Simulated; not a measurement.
A first try at a charge-density difference against the sublattices of MgSc₃Ru₂, space group P4/mmm, using the DFT code, driven from Python.

The cells in order, each with its output:

**Cell 1**
```python
import dft
import numpy as np
```

**Cell 2**
```python
VECTORS = np.array([
    [3.24109, 0.0, 0.0],
    [0.0, 3.24109, 0.0],
    [0.0, 0.0, 10.83435],
])
SITES = [
    ('Mg', (0.5, 0.5, 0.5)),
    ('Sc', (0.0, 0.0, 0.0)),
    ('Sc', (0.0, 0.0, 0.71455)),
    ('Sc', (0.0, 0.0, 0.28545)),
    ('Ru', (0.5, 0.5, 0.84736)),
    ('Ru', (0.5, 0.5, 0.15264)),
]


def make_crystal(cell):
    crystal = dft.Crystal(lattice=dft.Lattice.of(cell))
    for symbol, position in SITES:
        crystal = crystal.atom(symbol, position)
    return crystal

# same cell, cutoff and mesh for the crystal and its parts
def solve(crystal):
    return (
        crystal.calculation()
        .functional('LDA')
        .occupations(dft.OccupationsMethod.FERMI_DIRAC, width=150 * dft.meV)
        .basis(460, grid_basis='typed')
        .kpoints(7, 7, 2)
        .density()
        .run(threads=1)
    )
```

**Cell 3**
```python
whole = solve(make_crystal(VECTORS))
difference = whole.density().channels[0].density_e_per_ang3.copy()
binding = whole.report['free_energy_ev']
for element in ['Mg', 'Sc', 'Ru']:
    part = dft.Crystal(lattice=dft.Lattice.of(VECTORS))
    for symbol, position in SITES:
        if symbol == element:
            part = part.atom(symbol, position)
    alone = solve(part)
    difference -= alone.density().channels[0].density_e_per_ang3
    binding -= alone.report['free_energy_ev']
    print(f'{element} sublattice: {alone.report()["n_electrons"]:g} electrons, {alone.report["n_iterations"]} iterations')
```
Output:
```text
Traceback (most recent call last):
  File "<cell 3>", line 12, in <module>
    print(f'{element} sublattice: {alone.report()["n_electrons"]:g} electrons, {alone.report["n_iterations"]} iterations')
                                   ~~~~~~~~~~~~^^
TypeError: 'dict' object is not callable
```

What is wrong, and how is it mended?

The fault: report is a dict, not a method. The change:

```diff
--- before
+++ after
@@
     binding -= alone.report['free_energy_ev']
-    print(f'{element} sublattice: {alone.report()["n_electrons"]:g} electrons, {alone.report["n_iterations"]} iterations')
+    print(f'{element} sublattice: {alone.report["n_electrons"]:g} electrons, {alone.report["n_iterations"]} iterations')
```

Notebook, run cell by cell (the value of a cell's last expression is shown):

(earlier cells as before)

In [3]:
```python
whole = solve(make_crystal(VECTORS))
difference = whole.density().channels[0].density_e_per_ang3.copy()
binding = whole.report['free_energy_ev']
for element in ['Mg', 'Sc', 'Ru']:
    part = dft.Crystal(lattice=dft.Lattice.of(VECTORS))
    for symbol, position in SITES:
        if symbol == element:
            part = part.atom(symbol, position)
    alone = solve(part)
    difference -= alone.density().channels[0].density_e_per_ang3
    binding -= alone.report['free_energy_ev']
    print(f'{element} sublattice: {alone.report["n_electrons"]:g} electrons, {alone.report["n_iterations"]} iterations')
```
```text
Mg sublattice: 10 electrons, 6 iterations
Sc sublattice: 33 electrons, 8 iterations
Ru sublattice: 32 electrons, 8 iterations
```

In [4]:
```python
voxel = abs(np.linalg.det(VECTORS)) / difference.size
print(f'energy of the crystal less its unpolarised sublattices: {binding / len(SITES):.4f} eV/atom')
print(f'net charge of the difference {difference.sum() * voxel:.5f} e, charge rearranged {0.5 * np.abs(difference).sum() * voxel:.3f} e')
print(f'extremes {difference.min():.4f} and {difference.max():.4f} e/A^3')
for (symbol, position) in SITES:
    index = tuple(int(round(p * n)) % n for p, n in zip(position, difference.shape))
    print(f'  change of the pseudo-density at the grid point nearest {symbol}: {difference[index]:+.4f} e/A^3')
profile = difference.mean(axis=(0, 1))
print('planar mean along the third vector:', np.round(profile[:: max(len(profile) // 12, 1)], 4))
```
```text
energy of the crystal less its unpolarised sublattices: -3.0892 eV/atom
net charge of the difference -0.00000 e, charge rearranged 1.157 e
extremes -0.4375 and 0.1570 e/A^3
  change of the pseudo-density at the grid point nearest Mg: -0.0294 e/A^3
  change of the pseudo-density at the grid point nearest Sc: -0.0678 e/A^3
  change of the pseudo-density at the grid point nearest Sc: -0.0476 e/A^3
  change of the pseudo-density at the grid point nearest Sc: -0.0476 e/A^3
  change of the pseudo-density at the grid point nearest Ru: -0.0341 e/A^3
  change of the pseudo-density at the grid point nearest Ru: -0.0341 e/A^3
planar mean along the third vector: [-0.0175  0.007  -0.0271  0.0186 -0.0027  0.0032 -0.0051 -0.01    0.0044
 -0.002   0.0163 -0.0038  0.0084 -0.0062]
```

Notes:
- The mesh is modest for a metal, so energies can be off by several to tens of meV an atom and pressures by half a GPa or more; differences at equal mesh fare better.
- Grid values close to the nuclei reflect the PAW or pseudopotential construction, not the all-electron fields.
- This cell is a computed structure, which may not be the phase found in nature.
- Charge moved counts every rearrangement, bonding and polarisation too, and is no transfer between atoms; the bare sublattices are artificial references. Values near the nuclei depend on the potentials.
- Run time: 12 s on 1 thread of Arm Neoverse V1, with other jobs on the host, peak memory 0.47 GiB.
